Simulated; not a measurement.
# Si: a line through a two-coordinate scan

Aim: follow the energy of Si (I4/mmm, No. 139; 8 atoms in the cell) along one coordinate, amplitude of mode 7 (146 cm⁻¹), with the other held at amplitude of mode 4 (126 cm⁻¹) = −0.085 Å.

Computed with an electronic-structure code (DFT PBE, scalar-relativistic, plane waves, PAW, unless a step's input says otherwise).

6 further runs of the same task are left out: 1 that didn't finish, 5 set aside as unsound or not needed. Runs told in other sessions of the task aren't counted.

### 1 The system as given

The structure is tetragonal, space group I4/mmm (No. 139). The conventional cell has a = 6.691 Å, b = 6.691 Å, c = 3.861 Å, α = 90.00°, β = 90.00°, γ = 90.00°. Around Si (site symmetry m2m) lie 4 Si at 2.36 to 2.39 Å.

Structure file:

```cif
data_structure
_symmetry_space_group_name_H-M 'P 1'
_symmetry_Int_Tables_number 1
_cell_length_a 5.1100
_cell_length_b 5.1100
_cell_length_c 5.1100
_cell_angle_alpha 98.205
_cell_angle_beta 98.205
_cell_angle_gamma 135.609
_cell_volume 86.43
loop_
_atom_site_label
_atom_site_type_symbol
_atom_site_fract_x
_atom_site_fract_y
_atom_site_fract_z
_atom_site_occupancy
Si1 Si 0.17861 0.17861 0.35722 1
Si2 Si 0.82139 0.82139 0.64278 1
Si3 Si 0.17861 0.82139 0.00000 1
Si4 Si 0.82139 0.17861 0.00000 1
```

It goes back to an entry of the Materials Project, which need not be the stable form.

This cell was relaxed beforehand with the same method: volume 21.61 Å³/atom, gap on the mesh 0.41 eV.

### 2 Plan of the line

The energy is mapped over two normal modes frozen in (zone-centre modes of the cell shown, which folds in the wave vector (0, 0, 1/2) of the primitive cell).

First coordinate, amplitude of mode 4 (126 cm⁻¹), largest displacement: 11 values from −0.426 Å. Second coordinate, amplitude of mode 7 (146 cm⁻¹), largest displacement: 11 values from −0.261 Å.

Nothing else is relaxed (the cell and all other modes fixed). Energies count from the relaxed high-symmetry cell. Points are written as (first, second).

The modes come from a phonon run on the reference cell, made beforehand.

Displacement patterns for an amplitude of 1 (Å):

```
atom     x1     y1      z1     x2     y2      z2
 Si1  0.000  0.000   0.091  0.000  0.000   1.000
 Si2  0.000  0.000  -0.091  0.000  0.000   1.000
 Si3  0.000  0.000  -0.091  0.000  0.000   1.000
 Si4  0.000  0.000   0.091  0.000  0.000   1.000
 Si5  0.000  0.000   1.000  0.000  0.000  -1.000
 Si6  0.000  0.000  -1.000  0.000  0.000  -1.000
 Si7  0.000  0.000   1.000  0.000  0.000  -1.000
 Si8  0.000  0.000  -1.000  0.000  0.000  -1.000
```

### 3 Point (−0.085 Å, −0.261 Å)

input.yaml reads:

```yaml
crystal:
  lattice:
    - [0.0, 0.0, 3.8608359371]
    - [3.3455832253, -3.3455832253, -1.9304179686]
    - [6.6911664507, 6.6911664507, 0.0]
  atoms:
    - { symbol: Si, position: [-0.0696122485, 0.0, 0.1786105076] }
    - { symbol: Si, position: [0.4344083682, 0.0, 0.6786105076] }
    - { symbol: Si, position: [0.4344083682, 0.0, 0.3213894924] }
    - { symbol: Si, position: [-0.0696122485, 0.0, 0.8213894924] }
    - { symbol: Si, position: [0.8669236727, 0.6427789847, 0.0] }
    - { symbol: Si, position: [0.4110591923, 0.6427789847, 0.5] }
    - { symbol: Si, position: [0.224144688, 0.3572210153, 0.0] }
    - { symbol: Si, position: [0.7682802076, 0.3572210153, 0.5] }
basis:
  ecutwfc: 420
kpoints:
  mp_grid: { grid: [10, 10, 4] }
hamiltonian:
  xc: pbe
  pseudopotentials: { kind: paw, paw: { folder: soft_1 } }
scf:
  occupations: { method: gaussian, width: 0.05 }
output:
  forces: true
  stress: true
  eigenvalues: true
```

Command:

```console
$ dft run input.yaml --threads 2 --pin off --max-ram 4096MiB --backend cpu --events-out ev --progress --plain --runs-dir out
```

What it wrote, shortened:

```text
Warning: RAYON_NUM_THREADS=2 ignored (pool sized by the plan → 2); use --threads N
[...]
Pseudopotentials: kind: paw
Pseudopotential: Si, paw, valence charge 4, recommended cutoff 420 eV (normal), <dir>
Functional definition: PBE
[...]
Crystal: 8 atoms, lattice volume = 172.856 Å³
Basis set: ecut = 420 eV, 3399 PW (Γ), exchange–correlation on 54×72×128 points (8 copies of the dense FFT grid, shifted against one another)
Bands: 24, of which v1, the nominal top of the filled ones, is band 16 counted from 1 (15 counted from 0)
Symmetry: 4 space group operations
Space group: Amm2 (ITA 38), of the structure as read, at distance tolerance 5.6e-5 Å
k-points: 93 of 400 (time reversal used)
[...]
SCF iter   1: F=—  HF=-5085.724322 eV  |F-HF|=—  |Δ(HF+E_count)|=         —  Δρ=4.21e-2  dr2=3.10e0  ethr=3.10e-3  ⟨swp⟩=8.3  Hψ=14660  notcnv=0  defer=2
[...]
SCF iter   8: F=-5084.972779 eV  HF=-5084.972779 eV  |F-HF|=6.53e-8  |Δ(HF+E_count)|=   3.52e-7  Δρ=3.84e-6  dr2=3.98e-8  ethr=3.13e-10  ⟨swp⟩=11.3  Hψ=13573  notcnv=0
[...]
SCF converged after 8 iterations
Free energy (F): -5084.972779 eV
[...]
E sigma→0 (E₀):  -5084.972376 eV
Entropy (-TS):   -0.000805 eV (-0.101 meV/atom)
Fermi energy:    5.775012 eV
[...]
--- Forces (eV/Å), atoms counted from 1 ---
  atom   1  Si    -0.27680898    -0.27680898     0.68744042
  atom   2  Si    -0.39145186    -0.39145186     0.72214073
  atom   3  Si     0.39145186     0.39145186     0.72214073
  atom   4  Si     0.27680898     0.27680898     0.68744042
  atom   5  Si     0.24349631    -0.24349631    -0.53420604
  atom   6  Si     0.40702034    -0.40702034    -0.87537814
  atom   7  Si    -0.24349631     0.24349631    -0.53420604
  atom   8  Si    -0.40702034     0.40702034    -0.87537814
[...]
--- Stress (GPa, compression-positive) ---
       -2.223838      -0.031217       0.000000
       -0.031217      -2.223838      -0.000000
        0.000000      -0.000000      -1.426460
  P = ⅓ Tr σ = -1.9580 GPa (-19.580 kbar)
--- Band table (eV; the first three rows and the last of 93) ---
  k-point 0: bands = ["-6.2221", "-5.2114", "-4.3630", "-2.1795", "0.2729", "0.2755", "0.4730", "0.9068", "2.1519", "3.0081", "3.7084", "3.8774", "4.0499", "4.1738", "4.1744", "5.4324", "6.8429", "7.0685", "7.0735", "7.2056", "7.4873", "7.7615", "7.9597", "7.9633"]
[...]
```

It took 32 s on 2 threads of Arm Neoverse N1, shared host; peak memory 0.55 GiB.

Energy on the map's scale: 0.72 eV.

### 4 Point (−0.085 Å, −0.209 Å)

input.yaml reads:

```yaml
crystal:
  lattice:
    - [0.0, 0.0, 3.8608359371]
    - [3.3455832253, -3.3455832253, -1.9304179686]
    - [6.6911664507, 6.6911664507, 0.0]
  atoms:
    - { symbol: Si, position: [-0.0560918605, 0.0, 0.1786105076] }
    - { symbol: Si, position: [0.4479287562, 0.0, 0.6786105076] }
    - { symbol: Si, position: [0.4479287562, 0.0, 0.3213894924] }
    - { symbol: Si, position: [-0.0560918605, 0.0, 0.8213894924] }
    - { symbol: Si, position: [0.8534032847, 0.6427789847, 0.0] }
    - { symbol: Si, position: [0.3975388043, 0.6427789847, 0.5] }
    - { symbol: Si, position: [0.2106243, 0.3572210153, 0.0] }
    - { symbol: Si, position: [0.7547598196, 0.3572210153, 0.5] }
basis:
  ecutwfc: 420
kpoints:
  mp_grid: { grid: [10, 10, 4] }
hamiltonian:
  xc: pbe
  pseudopotentials: { kind: paw, paw: { folder: soft_1 } }
scf:
  occupations: { method: gaussian, width: 0.05 }
output:
  forces: true
  stress: true
  eigenvalues: true
```

Command:

```console
$ dft run input.yaml --threads 2 --pin off --max-ram 4096MiB --backend cpu --events-out ev --progress --plain --runs-dir out
```

What it wrote, shortened:

```text
Warning: RAYON_NUM_THREADS=2 ignored (pool sized by the plan → 2); use --threads N
[...]
[... 3 set-up lines as earlier in the session ...]
[...]
Crystal: 8 atoms, lattice volume = 172.856 Å³
Basis set: ecut = 420 eV, 3399 PW (Γ), exchange–correlation on 54×72×128 points (8 copies of the dense FFT grid, shifted against one another)
Bands: 24, of which v1, the nominal top of the filled ones, is band 16 counted from 1 (15 counted from 0)
[... 2 set-up lines as earlier in the session ...]
k-points: 93 of 400 (time reversal used)
[...]
SCF iter   1: F=—  HF=-5086.006642 eV  |F-HF|=—  |Δ(HF+E_count)|=         —  Δρ=4.28e-2  dr2=3.19e0  ethr=3.10e-3  ⟨swp⟩=8.4  Hψ=14722  notcnv=0  defer=1
[...]
SCF iter   8: F=-5085.233814 eV  HF=-5085.233814 eV  |F-HF|=2.95e-8  |Δ(HF+E_count)|=   1.36e-6  Δρ=3.12e-6  dr2=3.50e-8  ethr=3.13e-10  ⟨swp⟩=12.3  Hψ=12567  notcnv=0
[...]
SCF converged after 8 iterations
Free energy (F): -5085.233814 eV
[...]
E sigma→0 (E₀):  -5085.233592 eV
Entropy (-TS):   -0.000446 eV (-0.056 meV/atom)
Fermi energy:    5.800041 eV
[...]
--- Forces (eV/Å), atoms counted from 1 ---
  atom   1  Si    -0.17596125    -0.17596125     0.53387565
  atom   2  Si    -0.28408151    -0.28408151     0.55699297
  atom   3  Si     0.28408151     0.28408151     0.55699297
  atom   4  Si     0.17596125     0.17596125     0.53387565
  atom   5  Si     0.15253162    -0.15253162    -0.37824522
  atom   6  Si     0.30004897    -0.30004897    -0.71262201
  atom   7  Si    -0.15253162     0.15253162    -0.37824522
  atom   8  Si    -0.30004897     0.30004897    -0.71262201
[...]
--- Stress (GPa, compression-positive) ---
       -1.562215       0.015080       0.000000
        0.015080      -1.562215      -0.000000
        0.000000      -0.000000      -0.878261
  P = ⅓ Tr σ = -1.3342 GPa (-13.342 kbar)
--- Band table (eV; the first three rows and the last of 93) ---
[... band rows left out ...]
[...]
```

It took 31 s on 2 threads of Arm Neoverse N1, shared host; peak memory 0.55 GiB.

That is 0.45 eV from the zero.

### 5 Point (−0.085 Å, −0.157 Å)

input.yaml reads:

```yaml
crystal:
  lattice:
    - [0.0, 0.0, 3.8608359371]
    - [3.3455832253, -3.3455832253, -1.9304179686]
    - [6.6911664507, 6.6911664507, 0.0]
  atoms:
    - { symbol: Si, position: [-0.0425714725, 0.0, 0.1786105076] }
    - { symbol: Si, position: [0.4614491443, 0.0, 0.6786105076] }
    - { symbol: Si, position: [0.4614491443, 0.0, 0.3213894924] }
    - { symbol: Si, position: [-0.0425714725, 0.0, 0.8213894924] }
    - { symbol: Si, position: [0.8398828967, 0.6427789847, 0.0] }
    - { symbol: Si, position: [0.3840184162, 0.6427789847, 0.5] }
    - { symbol: Si, position: [0.197103912, 0.3572210153, 0.0] }
    - { symbol: Si, position: [0.7412394315, 0.3572210153, 0.5] }
basis:
  ecutwfc: 420
kpoints:
  mp_grid: { grid: [10, 10, 4] }
hamiltonian:
  xc: pbe
  pseudopotentials: { kind: paw, paw: { folder: soft_1 } }
scf:
  occupations: { method: gaussian, width: 0.05 }
output:
  forces: true
  stress: true
  eigenvalues: true
```

Command:

```console
$ dft run input.yaml --threads 2 --pin off --max-ram 4096MiB --backend cpu --events-out ev --progress --plain --runs-dir out
```

What it wrote, shortened:

```text
[...]
SCF converged after 8 iterations
Free energy (F): -5085.429237 eV
[...]
E sigma→0 (E₀):  -5085.429211 eV
Entropy (-TS):   -0.000052 eV (-0.006 meV/atom)
Fermi energy:    5.809811 eV
[...]
--- Forces (eV/Å), atoms counted from 1 ---
  atom   1  Si    -0.09510210    -0.09510210     0.38884093
  atom   2  Si    -0.18789229    -0.18789229     0.39469716
  atom   3  Si     0.18789229     0.18789229     0.39469716
  atom   4  Si     0.09510210     0.09510210     0.38884093
  atom   5  Si     0.07740963    -0.07740963    -0.23259527
  atom   6  Si     0.19955935    -0.19955935    -0.55094126
  atom   7  Si    -0.07740963     0.07740963    -0.23259527
  atom   8  Si    -0.19955935     0.19955935    -0.55094126
[...]
--- Stress (GPa, compression-positive) ---
       -0.970763       0.017711       0.000000
        0.017711      -0.970763      -0.000000
        0.000000      -0.000000      -0.477239
  P = ⅓ Tr σ = -0.8063 GPa (-8.063 kbar)
--- Band table (eV; the first three rows and the last of 93) ---
  k-point 0: bands = ["-6.2603", "-5.2610", "-4.3711", "-2.1540", "0.1765", "0.1785", "0.4041", "0.7921", "2.0264", "2.9203", "3.7027", "3.8330", "4.0641", "4.1870", "4.1920", "5.2291", "6.9875", "7.1580", "7.1591", "7.2663", "7.5576", "7.6696", "7.9649"]
[...]
```

Run time: 30 s. Hardware: 2 threads of Arm Neoverse N1, shared host; peak memory 0.55 GiB.

On the map this point reads 0.26 eV.

### 6 The run at (−0.085 Å, −0.104 Å)

input.yaml reads:

```yaml
crystal:
  lattice:
    - [0.0, 0.0, 3.8608359371]
    - [3.3455832253, -3.3455832253, -1.9304179686]
    - [6.6911664507, 6.6911664507, 0.0]
  atoms:
    - { symbol: Si, position: [-0.0290510844, 0.0, 0.1786105076] }
    - { symbol: Si, position: [0.4749695323, 0.0, 0.6786105076] }
    - { symbol: Si, position: [0.4749695323, 0.0, 0.3213894924] }
    - { symbol: Si, position: [-0.0290510844, 0.0, 0.8213894924] }
    - { symbol: Si, position: [0.8263625086, 0.6427789847, 0.0] }
    - { symbol: Si, position: [0.3704980282, 0.6427789847, 0.5] }
    - { symbol: Si, position: [0.1835835239, 0.3572210153, 0.0] }
    - { symbol: Si, position: [0.7277190435, 0.3572210153, 0.5] }
basis:
  ecutwfc: 420
kpoints:
  mp_grid: { grid: [10, 10, 4] }
hamiltonian:
  xc: pbe
  pseudopotentials: { kind: paw, paw: { folder: soft_1 } }
scf:
  occupations: { method: gaussian, width: 0.05 }
output:
  forces: true
  stress: true
  eigenvalues: true
```

Command:

```console
$ dft run input.yaml --threads 2 --pin off --max-ram 4096MiB --backend cpu --events-out ev --progress --plain --runs-dir out
```

What it wrote, shortened:

```text
[...]
SCF converged after 8 iterations
Free energy (F): -5085.562604 eV
[...]
E sigma→0 (E₀):  -5085.562604 eV
Entropy (-TS):   -0.000001 eV (-0.000 meV/atom)
Fermi energy:    5.810984 eV
[...]
--- Forces (eV/Å), atoms counted from 1 ---
  atom   1  Si    -0.03747530    -0.03747530     0.25444512
  atom   2  Si    -0.10617277    -0.10617277     0.24397828
  atom   3  Si     0.10617277     0.10617277     0.24397828
  atom   4  Si     0.03747530     0.03747530     0.25444512
  atom   5  Si     0.02532306    -0.02532306    -0.09916466
  atom   6  Si     0.11296975    -0.11296975    -0.39925893
  atom   7  Si    -0.02532306     0.02532306    -0.09916466
  atom   8  Si    -0.11296975     0.11296975    -0.39925893
[...]
--- Stress (GPa, compression-positive) ---
       -0.488960       0.017408       0.000000
        0.017408      -0.488960      -0.000000
        0.000000      -0.000000      -0.215830
  P = ⅓ Tr σ = -0.3979 GPa (-3.979 kbar)
--- Band table (eV; the first three rows and the last of 93) ---
  k-point 0: bands = ["-6.2734", "-5.2778", "-4.3744", "-2.1457", "0.1445", "0.1461", "0.3822", "0.7543", "1.9862", "2.8901", "3.6999", "3.8174", "4.0690", "4.1913", "4.1975", "5.1625", "7.0098", "7.1849", "7.1851", "7.3156", "7.5788", "7.6399", "7.9678"]
[...]
```

Run time: 31 s. Hardware: 2 threads of Arm Neoverse N1, shared host; peak memory 0.55 GiB.

That is 0.13 eV from the zero.

[end of part 1 of 2]
